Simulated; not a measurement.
# TiGaSb: one candidate of a structure search, part 2 of 3

Where does this trial cell of TiGaSb go when cell and atoms are let free?

DFT PBE, scalar-relativistic, plane waves, PAW. Earlier steps stand in the parts before.

**4. Another rough relaxation**

The end of the coarse run is made exact in the group found at a tolerance of 0.06 Å and reduced to its primitive cell.

The input, input.yaml:

```yaml
crystal:
  lattice:
    - [4.7815809633, 0.0, 0.0]
    - [-2.3907904817, 4.1409705845, 0.0]
    - [0.0, 0.0, 3.1821728397]
  atoms:
    - { symbol: Ti, position: [0.6666666667, 0.3333333333, 0.5] }
    - { symbol: Ga, position: [0.0, 0.0, 0.0] }
    - { symbol: Sb, position: [0.3333333333, 0.6666666667, 0.5] }
basis:
  ecutwfc: 420
kpoints:
  mp_grid: { grid: [6, 6, 6] }
hamiltonian:
  xc: pbe
scf:
  occupations: { method: gaussian, width: 0.1 }
  lower_state_search: "off"
output:
  forces: true
  stress: true
  eigenvalues: true
relax:
  adjacent_minimum: "off"
  f_tol: 0.04
  max_steps: 70
  cell: { stress_tol: 0.4 }
```

Command:

```console
$ dft run input.yaml --threads 1 --pin off --max-ram 2048MiB --backend cpu --events-out ev --progress --plain --runs-dir out
```

The program printed:

```text
Warning: RAYON_NUM_THREADS=1 ignored (pool sized by the plan → 1); use --threads N
Engine: dft, aarch64-unknown-linux-gnu
Pseudopotentials: kind: paw
Pseudopotential: Ti, paw, valence charge 12, recommended cutoff 420 eV (normal), Ti.paw
Pseudopotential: Ga, paw, valence charge 13, recommended cutoff 420 eV (normal), Ga.paw
Pseudopotential: Sb, paw, valence charge 15, recommended cutoff 420 eV (normal), Sb.paw
Functional definition: PBE
  parameter kappa = 0.804
  parameter beta = 0.06672455060314922
  exchange = pbe_x(kappa = kappa, mu = beta*pi^2/3)
  correlation = pbe_c(beta = beta)
Crystal: 3 atoms, lattice volume = 63.008 Å³
Basis set: ecut = 420 eV, 1217 PW (Γ), exchange–correlation on 64×64×48 points (8 copies of the dense FFT grid, shifted against one another)
Bands: 24, of which v1, the nominal top of the filled ones, is band 20 counted from 1 (19 counted from 0)
Symmetry: 12 space group operations
Space group: P-6m2 (ITA 187), of the structure as read, at distance tolerance 4.0e-5 Å
k-points: 28 of 216 (time reversal used)
Non-local potential: Ti, projectors of the file, l = 0: 3, l = 1: 2, l = 2: 3, l = 3: 1
Non-local potential: Ga, projectors of the file, l = 0: 2, l = 1: 2, l = 2: 3, l = 3: 1
Non-local potential: Sb, projectors of the file, l = 0: 2, l = 1: 2, l = 2: 2, l = 3: 2
PAW form: soft (Blöchl's): semilocal exchange-correlation on the pseudo side does not see the compensation charge
PAW one-centre angular grid: Ti, 590 points (default); XC on 64 Gauss nodes
PAW one-centre angular grid: Ga, 590 points (default); XC on 64 Gauss nodes
PAW one-centre angular grid: Sb, 590 points (default); XC on 64 Gauss nodes
Initial density: superposition of atomic densities (neutral atoms: chi_scale 0, normalization atom), corrected by the library's trained network
Initial wavefunctions: pseudopotential atomic-orbital guess
Functional: x = pbe(κ = 0.804, μ = 0.2195149727645171), c = pbe(β = 0.06672455060314922)
SCF iter   1: F=—  HF=-12766.797358 eV  |F-HF|=—  |Δ(HF+E_count)|=         —  Δρ=7.45e-3  dr2=4.24e-2  ethr=1.77e-3  ⟨swp⟩=5.6  Hψ=3163  notcnv=0
preconditioner: auto → Kerker (q_TF=auto, 2.529 Å⁻¹)  [metal: Δε(μ)=0.025 eV  Ē_g=10.108 eV  σ=0.100 eV  W_gap=0.14  n_scr=20 (ndim 8)  ℏωp=21.9 eV  f_vac=0.000  D(μ)=5.57/eV (n_scr^D=58)]
SCF iter   2: F=—  HF=-12766.791629 eV  |F-HF|=—  |Δ(HF+E_count)|=   5.73e-3  Δρ=3.24e-3  dr2=9.20e-3  ethr=1.06e-4  ⟨swp⟩=1.1  Hψ=898  notcnv=0
SCF iter   3: F=—  HF=-12766.790795 eV  |F-HF|=—  |Δ(HF+E_count)|=   8.34e-4  Δρ=8.08e-4  dr2=3.75e-4  ethr=2.30e-5  ⟨swp⟩=2.0  Hψ=733  notcnv=0
SCF iter   4: F=—  HF=-12766.790824 eV  |F-HF|=—  |Δ(HF+E_count)|=   2.92e-5  Δρ=1.68e-4  dr2=1.48e-5  ethr=9.36e-7  ⟨swp⟩=2.0  Hψ=811  notcnv=0
SCF iter   5: F=—  HF=-12766.790827 eV  |F-HF|=—  |Δ(HF+E_count)|=   2.73e-6  Δρ=7.39e-5  dr2=2.29e-6  ethr=3.71e-8  ⟨swp⟩=2.0  Hψ=982  notcnv=0
SCF iter   6: F=—  HF=-12766.790824 eV  |F-HF|=—  |Δ(HF+E_count)|=   3.08e-6  Δρ=2.71e-5  dr2=4.07e-7  ethr=5.72e-9  ⟨swp⟩=2.0  Hψ=961  notcnv=0
SCF iter   7: F=-12766.790824 eV  HF=-12766.790824 eV  |F-HF|=2.00e-9  |Δ(HF+E_count)|=   3.04e-9  Δρ=8.22e-6  dr2=4.06e-8  ethr=2.50e-10  ⟨swp⟩=5.1  Hψ=2665  notcnv=0
SCF 1 converged in 7 iterations: F = -12766.790824 eV  dr2 = 4.06e-8
relax step   1: F+E_penalty+E_count = -12766.79082384 eV  Δ(F+E_penalty+E_count) = +0.000e0 eV  max|allowed force component| = 1.234e-16 eV/Å  Δτ_max = 0.0000 Å  P = +0.430 GPa  Ω = 63.008 Å³  (7 SCF iters, dr2 threshold 1.00e-7 eV, accepted)
Crystal: 3 atoms, lattice volume = 63.221 Å³
Basis set: ecut = 420 eV, 1223 PW (Γ), exchange–correlation on 64×64×48 points (8 copies of the dense FFT grid, shifted against one another)
Initial density: handed on by an earlier stage of this run
Initial wavefunctions: those handed on with the density
iter 1 solved again at ethr=7.56e-6 eV; its pass at ethr=3.10e-3 eV (dr2=3.02e-3 eV) is discarded
SCF iter   1: F=—  HF=-12766.805657 eV  |F-HF|=—  |Δ(HF+E_count)|=         —  Δρ=1.76e-3  dr2=3.03e-3  ethr=7.56e-6  ⟨swp⟩=1.8  Hψ=3861  notcnv=0
preconditioner: auto → Kerker (q_TF=auto, 2.528 Å⁻¹)  [metal: Δε(μ)=0.031 eV  Ē_g=10.099 eV  σ=0.100 eV  W_gap=0.17  n_scr=20 (ndim 8)  ℏωp=21.9 eV  f_vac=0.000  D(μ)=6.17/eV (n_scr^D=70)]
SCF iter   2: F=—  HF=-12766.805271 eV  |F-HF|=—  |Δ(HF+E_count)|=   3.85e-4  Δρ=1.12e-3  dr2=1.36e-3  ethr=7.56e-6  ⟨swp⟩=1.0  Hψ=672  notcnv=0
SCF iter   3: F=—  HF=-12766.804993 eV  |F-HF|=—  |Δ(HF+E_count)|=   2.78e-4  Δρ=3.22e-4  dr2=6.55e-5  ethr=3.39e-6  ⟨swp⟩=2.0  Hψ=976  notcnv=0
SCF iter   4: F=—  HF=-12766.804952 eV  |F-HF|=—  |Δ(HF+E_count)|=   4.14e-5  Δρ=1.09e-4  dr2=6.71e-6  ethr=1.64e-7  ⟨swp⟩=2.0  Hψ=978  notcnv=0
SCF iter   5: F=—  HF=-12766.804951 eV  |F-HF|=—  |Δ(HF+E_count)|=   2.91e-7  Δρ=3.44e-5  dr2=8.04e-7  ethr=1.68e-8  ⟨swp⟩=2.0  Hψ=964  notcnv=0
SCF iter   6: F=-12766.804951 eV  HF=-12766.804951 eV  |F-HF|=1.13e-8  |Δ(HF+E_count)|=   2.63e-8  Δρ=7.84e-6  dr2=3.96e-8  ethr=7.50e-10  ⟨swp⟩=5.8  Hψ=2843  notcnv=0
SCF 2 converged in 6 iterations: F = -12766.804951 eV  dr2 = 3.96e-8
relax step   2: F+E_penalty+E_count = -12766.80495132 eV  Δ(F+E_penalty+E_count) = -1.413e-2 eV  max|allowed force component| = 1.234e-16 eV/Å  Δτ_max = 0.0000 Å  P = -0.301 GPa  Ω = 63.221 Å³  energy of the carried Pulay correction = -4.511e-5 eV  (6 SCF iters, dr2 threshold 3.00e-7 eV, accepted)
Crystal: 3 atoms, lattice volume = 61.839 Å³
Basis set: ecut = 420 eV, 1191 PW (Γ), exchange–correlation on 64×64×48 points (8 copies of the dense FFT grid, shifted against one another)
iter 1 solved again at ethr=8.41e-5 eV; its pass at ethr=3.10e-3 eV (dr2=3.37e-2 eV) is discarded
SCF iter   1: F=—  HF=-12766.832167 eV  |F-HF|=—  |Δ(HF+E_count)|=         —  Δρ=6.00e-3  dr2=3.40e-2  ethr=8.41e-5  ⟨swp⟩=1.5  Hψ=4186  notcnv=0
preconditioner: auto → none  [metal: Δε(μ)=0.012 eV  Ē_g=10.164 eV  σ=0.100 eV  W_gap=0.07  n_scr=8 (ndim 8)  ℏωp=22.1 eV  f_vac=0.000  D(μ)=5.80/eV (n_scr^D=68)]
SCF iter   2: F=—  HF=-12766.823498 eV  |F-HF|=—  |Δ(HF+E_count)|=   8.67e-3  Δρ=1.62e-3  dr2=1.06e-3  ethr=8.41e-5  ⟨swp⟩=2.0  Hψ=817  notcnv=0
SCF iter   3: F=—  HF=-12766.823437 eV  |F-HF|=—  |Δ(HF+E_count)|=   6.07e-5  Δρ=6.09e-4  dr2=1.11e-4  ethr=2.65e-6  ⟨swp⟩=2.0  Hψ=1167  notcnv=0
SCF iter   4: F=—  HF=-12766.823475 eV  |F-HF|=—  |Δ(HF+E_count)|=   3.85e-5  Δρ=1.34e-4  dr2=9.83e-6  ethr=2.78e-7  ⟨swp⟩=2.6  Hψ=1073  notcnv=0
SCF iter   5: F=—  HF=-12766.823475 eV  |F-HF|=—  |Δ(HF+E_count)|=   1.05e-7  Δρ=4.02e-5  dr2=6.51e-7  ethr=2.46e-8  ⟨swp⟩=2.0  Hψ=1008  notcnv=0
SCF iter   6: F=-12766.823475 eV  HF=-12766.823475 eV  |F-HF|=4.28e-8  |Δ(HF+E_count)|=   1.41e-8  Δρ=1.39e-5  dr2=6.25e-8  ethr=7.50e-10  ⟨swp⟩=7.0  Hψ=3510  notcnv=0
SCF 3 converged in 6 iterations: F = -12766.823475 eV  dr2 = 6.25e-8
relax step   3: F+E_penalty+E_count = -12766.82347536 eV  Δ(F+E_penalty+E_count) = -1.852e-2 eV  max|allowed force component| = 1.141e-16 eV/Å  Δτ_max = 0.0000 Å  P = +0.442 GPa  Ω = 61.839 Å³  energy of the carried Pulay correction = +2.684e-4 eV  (6 SCF iters, dr2 threshold 3.00e-7 eV, accepted)
Crystal: 3 atoms, lattice volume = 69.587 Å³
Basis set: ecut = 420 eV, 1361 PW (Γ), exchange–correlation on 64×64×48 points (8 copies of the dense FFT grid, shifted against one another)
iter 1 solved again at ethr=1.03e-3 eV; its pass at ethr=3.10e-3 eV (dr2=4.14e-1 eV) is discarded
SCF iter   1: F=—  HF=-12766.699747 eV  |F-HF|=—  |Δ(HF+E_count)|=         —  Δρ=1.44e-2  dr2=4.14e-1  ethr=1.03e-3  ⟨swp⟩=1.0  Hψ=4287  notcnv=0
preconditioner: auto → Kerker (q_TF=auto, 2.488 Å⁻¹)  [metal: Δε(μ)=0.032 eV  Ē_g=10.039 eV  σ=0.100 eV  W_gap=0.18  n_scr=14 (ndim 8)  ℏωp=20.9 eV  f_vac=0.000  D(μ)=6.00/eV (n_scr^D=68)]
SCF iter   2: F=—  HF=-12766.661113 eV  |F-HF|=—  |Δ(HF+E_count)|=   3.86e-2  Δρ=6.50e-3  dr2=1.02e-1  ethr=1.03e-3  ⟨swp⟩=2.0  Hψ=797  notcnv=0
SCF iter   3: F=—  HF=-12766.647263 eV  |F-HF|=—  |Δ(HF+E_count)|=   1.39e-2  Δρ=1.82e-3  dr2=3.62e-3  ethr=2.55e-4  ⟨swp⟩=2.2  Hψ=841  notcnv=0
SCF iter   4: F=—  HF=-12766.646147 eV  |F-HF|=—  |Δ(HF+E_count)|=   1.12e-3  Δρ=1.07e-3  dr2=8.24e-4  ethr=9.04e-6  ⟨swp⟩=3.2  Hψ=1368  notcnv=0
SCF iter   5: F=—  HF=-12766.645491 eV  |F-HF|=—  |Δ(HF+E_count)|=   6.56e-4  Δρ=3.51e-4  dr2=1.28e-4  ethr=2.06e-6  ⟨swp⟩=2.0  Hψ=1028  notcnv=0
SCF iter   6: F=—  HF=-12766.645459 eV  |F-HF|=—  |Δ(HF+E_count)|=   3.21e-5  Δρ=9.41e-5  dr2=6.17e-6  ethr=3.21e-7  ⟨swp⟩=2.0  Hψ=1037  notcnv=0
SCF iter   7: F=—  HF=-12766.645459 eV  |F-HF|=—  |Δ(HF+E_count)|=   3.86e-7  Δρ=2.79e-5  dr2=4.47e-7  ethr=1.54e-8  ⟨swp⟩=2.1  Hψ=1170  notcnv=0
SCF iter   8: F=-12766.645460 eV  HF=-12766.645460 eV  |F-HF|=1.15e-10  |Δ(HF+E_count)|=   5.90e-8  Δρ=6.42e-6  dr2=2.41e-8  ethr=7.50e-10  ⟨swp⟩=6.8  Hψ=3253  notcnv=0
SCF 4 converged in 8 iterations: F = -12766.645460 eV  dr2 = 2.41e-8
relax step   4: F+E_penalty+E_count = -12766.64545954 eV  Δ(F+E_penalty+E_count) = +1.780e-1 eV  max|allowed force component| = 7.401e-17 eV/Å  Δτ_max = 0.0000 Å  P = -6.494 GPa  Ω = 69.587 Å³  energy of the carried Pulay correction = -1.375e-3 eV  (8 SCF iters, dr2 threshold 3.00e-7 eV, rejected (line search))
Crystal: 3 atoms, lattice volume = 62.191 Å³
Basis set: ecut = 420 eV, 1193 PW (Γ), exchange–correlation on 64×64×48 points (8 copies of the dense FFT grid, shifted against one another)
iter 1 solved again at ethr=7.63e-4 eV; its pass at ethr=3.10e-3 eV (dr2=3.05e-1 eV) is discarded
SCF iter   1: F=—  HF=-12766.865902 eV  |F-HF|=—  |Δ(HF+E_count)|=         —  Δρ=1.37e-2  dr2=3.04e-1  ethr=7.63e-4  ⟨swp⟩=1.0  Hψ=4187  notcnv=0
preconditioner: auto → none  [metal: Δε(μ)=0.023 eV  Ē_g=9.909 eV  σ=0.100 eV  W_gap=0.13  n_scr=8 (ndim 8)  ℏωp=22.1 eV  f_vac=0.000  D(μ)=6.36/eV (n_scr^D=70)]
SCF iter   2: F=—  HF=-12766.826564 eV  |F-HF|=—  |Δ(HF+E_count)|=   3.93e-2  Δρ=3.38e-3  dr2=1.31e-2  ethr=7.61e-4  ⟨swp⟩=2.1  Hψ=837  notcnv=0
SCF iter   3: F=—  HF=-12766.825090 eV  |F-HF|=—  |Δ(HF+E_count)|=   1.47e-3  Δρ=9.91e-4  dr2=5.65e-4  ethr=3.28e-5  ⟨swp⟩=2.0  Hψ=1053  notcnv=0
SCF iter   4: F=—  HF=-12766.824867 eV  |F-HF|=—  |Δ(HF+E_count)|=   2.23e-4  Δρ=3.39e-4  dr2=4.38e-5  ethr=1.41e-6  ⟨swp⟩=2.0  Hψ=1093  notcnv=0
SCF iter   5: F=—  HF=-12766.824886 eV  |F-HF|=—  |Δ(HF+E_count)|=   1.94e-5  Δρ=8.27e-5  dr2=2.66e-6  ethr=1.09e-7  ⟨swp⟩=2.1  Hψ=1156  notcnv=0
SCF iter   6: F=—  HF=-12766.824887 eV  |F-HF|=—  |Δ(HF+E_count)|=   9.24e-7  Δρ=1.79e-5  dr2=2.31e-7  ethr=6.65e-9  ⟨swp⟩=2.0  Hψ=1156  notcnv=0
SCF iter   7: F=—  HF=-12766.824887 eV  |F-HF|=—  |Δ(HF+E_count)|=   6.89e-8  Δρ=3.72e-6  dr2=6.29e-9  ethr=5.78e-10  ⟨swp⟩=2.0  Hψ=1176  notcnv=0
SCF iter   8: F=-12766.824887 eV  HF=-12766.824887 eV  |F-HF|=3.49e-10  |Δ(HF+E_count)|=   1.17e-9  Δρ=9.81e-7  dr2=5.53e-10  ethr=4.80e-12  ⟨swp⟩=6.5  Hψ=3500  notcnv=0
SCF 5 converged in 8 iterations: F = -12766.824887 eV  dr2 = 5.53e-10
relax step   5: F+E_penalty+E_count = -12766.82488719 eV  Δ(F+E_penalty+E_count) = -1.412e-3 eV  max|allowed force component| = 8.635e-17 eV/Å  Δτ_max = 0.0000 Å  P = +0.079 GPa  Ω = 62.191 Å³  energy of the carried Pulay correction = +1.887e-4 eV  (8 SCF iters, accepted)
Basis set: ecut = 420 eV, 1193 PW (Γ), exchange–correlation on 72×72×48 points (8 copies of the dense FFT grid, shifted against one another)
Initial wavefunctions: pseudopotential atomic-orbital guess (no wavefunctions were taken with the density)
iter 1 solved again at ethr=1.50e-8 eV; its pass at ethr=3.10e-3 eV (dr2=5.99e-6 eV) is discarded
SCF iter   1: F=—  HF=-12766.824405 eV  |F-HF|=—  |Δ(HF+E_count)|=         —  Δρ=3.34e-4  dr2=1.75e-6  ethr=1.50e-8  ⟨swp⟩=3.3  Hψ=4839  notcnv=0
preconditioner: auto → none  [metal: Δε(μ)=0.018 eV  Ē_g=10.156 eV  σ=0.100 eV  W_gap=0.10  n_scr=8 (ndim 8)  ℏωp=22.1 eV  f_vac=0.000  D(μ)=6.01/eV (n_scr^D=68)]
SCF iter   2: F=—  HF=-12766.824603 eV  |F-HF|=—  |Δ(HF+E_count)|=   1.99e-4  Δρ=1.67e-4  dr2=4.72e-7  ethr=4.37e-9  ⟨swp⟩=2.0  Hψ=813  notcnv=0
SCF iter   3: F=—  HF=-12766.824670 eV  |F-HF|=—  |Δ(HF+E_count)|=   6.62e-5  Δρ=1.67e-5  dr2=5.09e-8  ethr=1.18e-9  ⟨swp⟩=2.0  Hψ=963  notcnv=0
iter 4 did not close the SCF: its close was put off for the readings that it lacked (scf_convergence_deferred on its scf_iter line)
SCF iter   4: F=-12766.824670 eV  HF=-12766.824670 eV  |F-HF|=1.33e-8  |Δ(HF+E_count)|=   3.98e-7  Δρ=2.56e-6  dr2=5.41e-10  ethr=1.27e-10  ⟨swp⟩=2.0  Hψ=980  notcnv=0
iter 5 did not close the SCF: its close was put off for the readings that it lacked (scf_convergence_deferred on its scf_iter line)
SCF iter   5: F=-12766.824670 eV  HF=-12766.824670 eV  |F-HF|=1.12e-9  |Δ(HF+E_count)|=   1.25e-8  Δρ=7.83e-7  dr2=4.73e-11  ethr=1.35e-12  ⟨swp⟩=2.0  Hψ=1120  notcnv=0
SCF iter   6: F=-12766.824670 eV  HF=-12766.824670 eV  |F-HF|=3.64e-12  |Δ(HF+E_count)|=   1.12e-9  Δρ=7.76e-8  dr2=4.07e-12  ethr=1.00e-12  ⟨swp⟩=2.0  Hψ=1881  notcnv=0
SCF 6 converged in 6 iterations: F = -12766.824670 eV  dr2 = 4.07e-12
relax step   6: F+E_penalty+E_count = -12766.82466995 eV  Δ(F+E_penalty+E_count) = +2.172e-4 eV  max|allowed force component| = 8.018e-17 eV/Å  Δτ_max = 0.0000 Å  P = +0.079 GPa  Ω = 62.191 Å³  stress off target by 2.80e-1 GPa  SCF on the basis re-selected at this cell (its energy is not comparable with the rows above)  (6 SCF iters)
basis re-selected at this cell: Δ(F+E_penalty+E_count) = +2.172e-4 eV, ΔP = -0.000 GPa vs the last step (what re-selecting the basis moved, of the pressure what is left beyond the Pulay correction that the steps carried, after the strain that the cell walked since its last selection, with what the two solves' SCF thresholds leave and, on support functions, any second-order correction that the steps lacked; it is no measure of the basis error at this ecutwfc). The dense FFT grid was sized anew with the basis: this SCF ran on 36×36×24 points, the steps before it on 32×32×24, so part of this shift can come from that change (see relax.cell in the input reference). This SCF's stress stands 2.80e-1 GPa from its target on what of the cell is left free (relax.cell.stress_tol is 4.00e-1 GPa) and its largest allowed force component is 8.02e-17 eV/Å (relax.f_tol is 4.00e-2 eV/Å): within both
SCF converged after 6 iterations
Free energy (F): -12766.824670 eV
Harris-Foulkes:  -12766.824670 eV  (|F-HF|=3.64e-12)
Internal energy: -12766.794600 eV  (E = F + TS)
E sigma→0 (E₀):  -12766.809635 eV
Entropy (-TS):   -0.030070 eV (-10.023 meV/atom)
Fermi energy:    11.686116 eV
--- Per-component energies (eV) ---
  E_band       = -325.192026
  E_kinetic    = 594.274844
  E_local      = -4023.467355  (includes V_loc(G=0)·N_el)
  E_nonlocal   = 794.860328
  E_hartree    = 1829.314211
  E_xc         = -305.326577
  E_vxc        = -276.436497  (∫ρ·V_xc dr)
  E_paw        = -7609.797159  (= ΣΔE_a)
  E_vpaw       = -1073.051738  (= ΣTr[D̂ρ^β])
  E_aug_tail   = 0.000019  (compensation charges beyond the density's cutoff)
  E_ewald      = -4046.652911
  E_smearing   = -0.030070  (= −TS)
  E_closure    = 0.000000  (closes the sum)
  Σ components = -12766.824670   (vs F -12766.824670, Δ=0.00e0)
--- Forces (eV/Å), atoms counted from 1 ---
  atom   1  Ti     0.00000000    -0.00000000     0.00000000
  atom   2  Ga    -0.00000000     0.00000000     0.00000000
  atom   3  Sb     0.00000000    -0.00000000     0.00000000
  max |Σ_I F_I| component: 9.25e-17 eV/Å
--- Stress (GPa, compression-positive) ---
       -0.021587      -0.000000       0.000000
       -0.000000      -0.021587       0.000000
        0.000000       0.000000       0.280490
  P = ⅓ Tr σ = 0.0791 GPa (0.791 kbar)
--- Band table (eV; the first three rows and the last of 28) ---
  k-point 0: bands = ["-45.2174", "-21.5421", "-21.5421", "-21.2596", "-17.4019", "-17.1846", "-17.1846", "-17.1179", "-17.1179", "-2.9311", "-2.7995", "-2.7995", "-2.7644", "-2.7644", "-0.1177", "6.9303", "7.9554", "7.9554", "10.9398", "11.8276", "11.8276", "13.6595", "13.6595", "14.5962"]
  k-point 1: bands = ["-45.2105", "-21.5351", "-21.5351", "-21.3248", "-17.3446", "-17.2032", "-17.2032", "-17.1160", "-17.1160", "-2.8774", "-2.7960", "-2.7960", "-2.7888", "-2.7888", "0.3529", "7.3073", "8.3708", "8.3708", "11.1328", "11.6945", "11.6945", "13.2795", "13.9153", "13.9153"]
  k-point 2: bands = ["-45.1968", "-21.5210", "-21.5210", "-21.4534", "-17.2402", "-17.2402", "-17.2294", "-17.1123", "-17.1123", "-2.8388", "-2.8388", "-2.7869", "-2.7869", "-2.7717", "1.7359", "7.4410", "9.4443", "9.4443", "9.4769", "11.3773", "11.3773", "13.5380", "14.5886", "14.5886"]
  k-point 27: bands = ["-45.1899", "-21.5169", "-21.5140", "-21.5125", "-17.2590", "-17.2581", "-17.1674", "-17.1171", "-17.1153", "-2.8720", "-2.8678", "-2.7829", "-2.7794", "-2.7140", "4.0885", "6.6341", "7.5271", "8.3537", "9.6246", "11.2430", "11.9512", "12.2642", "12.7815", "12.9621"]
--- Relaxed structure (5 steps of the walk, 4 accepted, 1 SCFs on fresh bases) ---
  F+E_penalty+E_count = -12766.82466995 eV   max|allowed force component| = 8.018e-17 eV/Å   (the final SCF, on the basis selected at the relaxed cell)
  cell:  # Å, volume = 62.1906 Å³
    - [4.894611932074155, 2.9550011582529975e-11, 0.0]
    - [-2.447305966062668, 4.2388582748278765, 0.0]
    - [0.0, 0.0, 2.997487784314141]
  atoms:
    - { symbol: Ti, position: [0.6666666666666665, 0.3333333333333333, 0.49999999999999994] }
    - { symbol: Ga, position: [5.31158238250593e-34, 8.474999451219353e-34, 0.0] }
    - { symbol: Sb, position: [0.33333333333333326, 0.6666666666666665, 0.49999999999999994] }
```

Run time: 28 s. Hardware: 1 thread of Arm Neoverse V2, shared host; peak memory 0.39 GiB.

Relaxation path:

```csv
step,E - E(step 1) (eV/cell),largest force component (eV/Å),pressure (GPa),volume (Å³)
1,0.0000,0.0000,0.43,63.01
2,-0.0141,0.0000,-0.30,63.22
3,-0.0327,0.0000,0.44,61.84
4,0.1454,0.0000,-6.49,69.59
5,-0.0341,0.0000,0.08,62.19
6,-0.0338,0.0000,0.08,62.19
```

Step 1 is the start. Step 6 repeats the geometry before it on a plane-wave basis chosen anew for that cell, so its energy need not be comparable with the rows above. Step 4 was tried and not accepted.

|  | before | after | change |
| --- | --- | --- | --- |
| a (Å) | 4.782 | 4.895 | +2.4 % |
| b (Å) | 4.782 | 4.895 | +2.4 % |
| c (Å) | 3.182 | 2.997 | -5.8 % |
| volume (Å³/atom) | 21.00 | 20.73 | -1.3 % |
| shortest distance (Å) | 2.761 | 2.826 | +2.4 % |
| space group (0.01 Å) | P-6m2 | P-6m2 | same |

Forces and stress were held to the start's 12 operations: a distortion of lower symmetry was not tested.

**5. Spin check on a coarse mesh**

The input, input.yaml:

```yaml
crystal:
  lattice:
    - [4.8946119321, 0.0, 0.0]
    - [-2.447305966, 4.2388582748, 0.0]
    - [0.0, 0.0, 2.9974877843]
  atoms:
    - { symbol: Ti, position: [0.6666666667, 0.3333333333, 0.5], spin: 1.0 }
    - { symbol: Ga, position: [0.0, 0.0, 0.0] }
    - { symbol: Sb, position: [0.3333333333, 0.6666666667, 0.5] }
basis:
  ecutwfc: 420
kpoints:
  mp_grid: { grid: [6, 6, 6] }
hamiltonian:
  xc: pbe
scf:
  occupations: { method: gaussian, width: 0.1 }
  lower_state_search: "off"
output:
  forces: true
  stress: true
  eigenvalues: true
  populations: true
magnetization:
  spin_polarized: true
```

Command:

```console
$ dft run input.yaml --threads 1 --pin off --max-ram 2048MiB --backend cpu --events-out ev --progress --plain --runs-dir out
```

The program printed (excerpt; [...] marks lines left out):

```text
[...]
SCF converged after 18 iterations
Magnetization: 0.8665 μB (20.4332 up, 19.5668 down)
Absolute magnetization: 0.9049 μB (∫|ρ↑−ρ↓|, with the PAW one-centre terms)
Spin contamination: 0.0105 ħ² per cell (⟨S²⟩ above its minimum at these occupations)
Per-site moments (μB) at R_I (Å): [(0.5708416134962218, 1.1656860255789423), (0.0434475126727551, 1.23646371102375), (0.003534687026350532, 1.1656860255789423)]
[...]
        0.128450       0.000000       0.000000
        0.000000       0.128450       0.000000
        0.000000       0.000000       0.752201
  P = ⅓ Tr σ = 0.3364 GPa (3.364 kbar)
--- Band table (eV; the first three rows and the last of 56) ---
[... band rows left out ...]
[...]
--- Löwdin populations: 3 sites ---
  site symbol       q [e]    m [muB]
     0     Ti     11.4783     0.7341
     1     Ga     13.5331     0.1111
     2     Sb     14.8062    -0.0059
  spilling = 0.004559 (of n_electrons = 40.000000)
```

Wall time 20 s (1 thread of Arm Neoverse V2, shared host); peak memory 0.41 GiB.

Per atom:

| atom | moment in the atom's sphere (μB) | Löwdin electrons |
| --- | --- | --- |
| Ti1 | 0.57 | 11.48 |
| Ga2 | 0.04 | 13.53 |
| Sb3 | 0.00 | 14.81 |

The Löwdin counts miss 0.18 of the 40 electrons, which the atomic orbitals do not span, so they are no charges.

The same cell is solved with trial moments on Ti. The largest site moment that stays is 0.57 μB and the cell's total 0.87 μB. The workflow keeps spin only above 0.25 μB on a site, so spin is kept from here on.

(Part 2 of 3 ends here.)
